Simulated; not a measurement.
**C₅H₅F₃O₂: a ladder of functionals and wavefunction methods**

Aim: compute C₅H₅F₃O₂ with functionals from several rungs and with coupled cluster. The yardstick is the atomisation energy at the CCSD(T) limit.

Method: functionals in def2-TZVPP, the program's frozen cores in correlated methods; program: unnamed code, Gaussian basis.

The runs, in order: LDA (SPW92), PBE-D4, revPBE-D4, BLYP-D4, r2SCAN-D4, B97M-V, PBE0-D4, B3LYP-D4, r2SCANh-D4, r2SCAN0-D4, HSE06-D4, BHLYP-D4, CAM-B3LYP-D4, LC-ωPBE, ωB97X-V, ωB97M-V, B2PLYP, PBE-QIDH; CCSD(T)/def2-SVP; CCSD(T)/def2-TZVPP; MP2/def2-QZVPP; extrapolation to the limit; RPA on PBE.

## (1) The relaxed structure

All runs share one geometry, relaxed beforehand with PBE0-D4 in a triple-zeta def2 set.

SMILES `CC(=O)CC(=O)C(F)(F)F`, 15 atoms, charge 0, spin multiplicity 1.

Atoms are counted from 1 here; the program's logs count them from 0.

Bond lengths: C1–C2 1.500 Å, C1–H11 1.094 Å, C1–H12 1.088 Å, C1–H13 1.093 Å, C2–O3 1.201 Å, C2–C4 1.528 Å, C4–C5 1.501 Å, C4–H14 1.094 Å, C4–H15 1.094 Å, C5–O6 1.193 Å, C5–C7 1.548 Å, C7–F8 1.336 Å, C7–F9 1.317 Å, C7–F10 1.343 Å. Angles: C2–C1–H11 109.0°, C2–C1–H12 109.9°, C2–C1–H13 111.0°, H11–C1–H12 109.3°, H11–C1–H13 107.1°, H12–C1–H13 110.4°, C1–C2–O3 123.3°, C1–C2–C4 115.5°, O3–C2–C4 121.3°, C2–C4–C5 111.3°, C2–C4–H14 107.8°, C2–C4–H15 109.7°, C5–C4–H14 108.3°, C5–C4–H15 111.5°, H14–C4–H15 108.1°, C4–C5–O6 124.9°, C4–C5–C7 115.3°, O6–C5–C7 119.8° and more.

Coordinates:

```xyz
15

C    -2.2042   -0.5632    0.7268
C    -1.1598    0.2342    0.0037
O    -1.3586    0.7806   -1.0471
C     0.1977    0.3232    0.7001
C     1.2495    0.8688   -0.2219
O     1.5808    2.0132   -0.2769
C     1.9510   -0.1797   -1.1199
F     1.0789   -1.0726   -1.5977
F     2.5895    0.3749   -2.1292
F     2.8389   -0.8504   -0.3673
H    -1.9371   -1.6235    0.6820
H    -3.1748   -0.4163    0.2571
H    -2.2461   -0.2873    1.7834
H     0.0956    1.0074    1.5470
H     0.4769   -0.6600    1.0890
```

## (2) LDA

This LDA is Slater exchange with PW92 correlation.

in.yaml reads:

```yaml
crystal:
  periodic: [false, false, false]
  atoms:
    - {symbol: C, position_ang: [-2.204189, -0.563190, 0.726826]}
    - {symbol: C, position_ang: [-1.159842, 0.234249, 0.003706]}
    - {symbol: O, position_ang: [-1.358560, 0.780570, -1.047086]}
    - {symbol: C, position_ang: [0.197670, 0.323222, 0.700057]}
    - {symbol: C, position_ang: [1.249549, 0.868793, -0.221877]}
    - {symbol: O, position_ang: [1.580848, 2.013224, -0.276895]}
    - {symbol: C, position_ang: [1.951027, -0.179726, -1.119850]}
    - {symbol: F, position_ang: [1.078892, -1.072642, -1.597666]}
    - {symbol: F, position_ang: [2.589483, 0.374945, -2.129220]}
    - {symbol: F, position_ang: [2.838891, -0.850425, -0.367298]}
    - {symbol: H, position_ang: [-1.937138, -1.623504, 0.682048]}
    - {symbol: H, position_ang: [-3.174779, -0.416306, 0.257149]}
    - {symbol: H, position_ang: [-2.246090, -0.287300, 1.783364]}
    - {symbol: H, position_ang: [0.095628, 1.007414, 1.547024]}
    - {symbol: H, position_ang: [0.476908, -0.660022, 1.089018]}
basis:
  gaussian: {orbitals: def2-TZVPP}
hamiltonian: {xc: lda}
output: {orbitals: {seedname: orbitals}}
```

Launch:

```sh
$ dft run in.yaml --threads 2 --pin off --events-out ev --progress --plain --max-ram 22528MiB --backend cuda --devices 0, --max-vram 18GiB
```

The runs that follow: PBE-D4 (GGA); revPBE-D4 (GGA); BLYP-D4 (GGA); r2SCAN-D4 (meta-GGA); B97M-V (meta-GGA); PBE0-D4 (hybrid); B3LYP-D4 (hybrid); r2SCANh-D4 (hybrid); r2SCAN0-D4 (hybrid); HSE06-D4 (hybrid); BHLYP-D4 (hybrid); CAM-B3LYP-D4 (range-separated); LC-ωPBE (range-separated); ωB97X-V (range-separated); ωB97M-V (range-separated); B2PLYP (double hybrid); PBE-QIDH (double hybrid); CCSD(T) in def2-SVP; CCSD(T) in def2-TZVPP; MP2 in def2-QZVPP; RPA on PBE orbitals.

**Question.** What will the summary of the whole plan be? Wanted: atomisation energy, CCSD(T)/CBS; farthest beyond LDA; mean size of error, GGA; mean size of error, meta-GGA; mean size of error, hybrid; mean size of error, range-separated; mean size of error, double hybrid; gap, smallest and largest; T1 diagnostic.

The runs gave:

| quantity | value |
| --- | --- |
| atomisation energy, CCSD(T)/CBS | 6564.0 kJ/mol |
| functionals within 32.8 kJ/mol (0.5 %) | B97M-V, B3LYP-D4, r2SCANh-D4, PBE-QIDH |
| farthest beyond LDA | BHLYP-D4 (-321.9 kJ/mol) |
| mean size of error, GGA | 145.2 kJ/mol |
| mean size of error, meta-GGA | 43.7 kJ/mol |
| mean size of error, hybrid | 103.5 kJ/mol |
| mean size of error, range-separated | 45.8 kJ/mol |
| mean size of error, double hybrid | 34.7 kJ/mol |
| gap, smallest and largest | 3.35 eV (LDA (SPW92)), 11.48 eV (LC-ωPBE) |
| T1 diagnostic | 0.0139 |
| triples share of the correlation energy | 3.8 % |

**Reading.** LDA overbinds by 1273.3 kJ/mol (19 %). PBE-D4 is off by +304.8 kJ/mol. Double hybrids carry the basis error of their MP2 part in triple zeta, and no dispersion term here, so their miss is partly the set-up's. By mean error the best rung here is double hybrid (34.7 kJ/mol) and the worst beyond LDA is GGA (145.2 kJ/mol). The gap between the best rungs is small, so their order is not settled. The reference freezes the cores and leaves out relativity and excitations past (T), so misses under about 32.8 kJ/mol can't be ranked. Hartree-Fock recovers 70 % of the binding; the rest is correlation. CCSD(T) in def2-SVP is off by -263.8 kJ/mol, worse than the median functional, from the basis alone. The gap grows from 3.4 to 11.5 eV across the functionals, mostly with the share of exact exchange. Against the measured enthalpy of formation, CCSD(T)/CBS is off by +37.1 kJ/mol and PBE-D4 by -267.7 kJ/mol. Left out at every level are anharmonicity, which would lower the calculated values a little, and the spin-orbit lowering of the C, O, F atoms, which would raise them a little; core-valence correlation, missing in the reference, would lower it.

**Sources of the measured values.**

From CRC Handbook of Chemistry and Physics, for the gas of C5H5F3O2 at 298.15 K: enthalpy of formation -993.3 kJ/mol.

Time and hardware: 23 of the runs behind this (inputs of 15 atoms) took 2.5 s to 2.7 min of wall time each (median 3.9 s), on one NVIDIA H100 GPU, with 2 threads of AMD EPYC 7R13. Among them: BLYP-D4/def2-TZVPP single point, 2.5 s; CAM-B3LYP-D4/def2-TZVPP single point, 2.9 s; B3LYP-D4/def2-TZVPP single point, 3.7 s; B97M-V/def2-TZVPP single point, 4.3 s; r2SCAN0-D4/def2-TZVPP single point, 6 s; PBE0-D4/def2-TZVP vibrational analysis, 2.7 min. Each time covers all that its run computed. The hosts and some GPUs were shared, and the program was a development build.
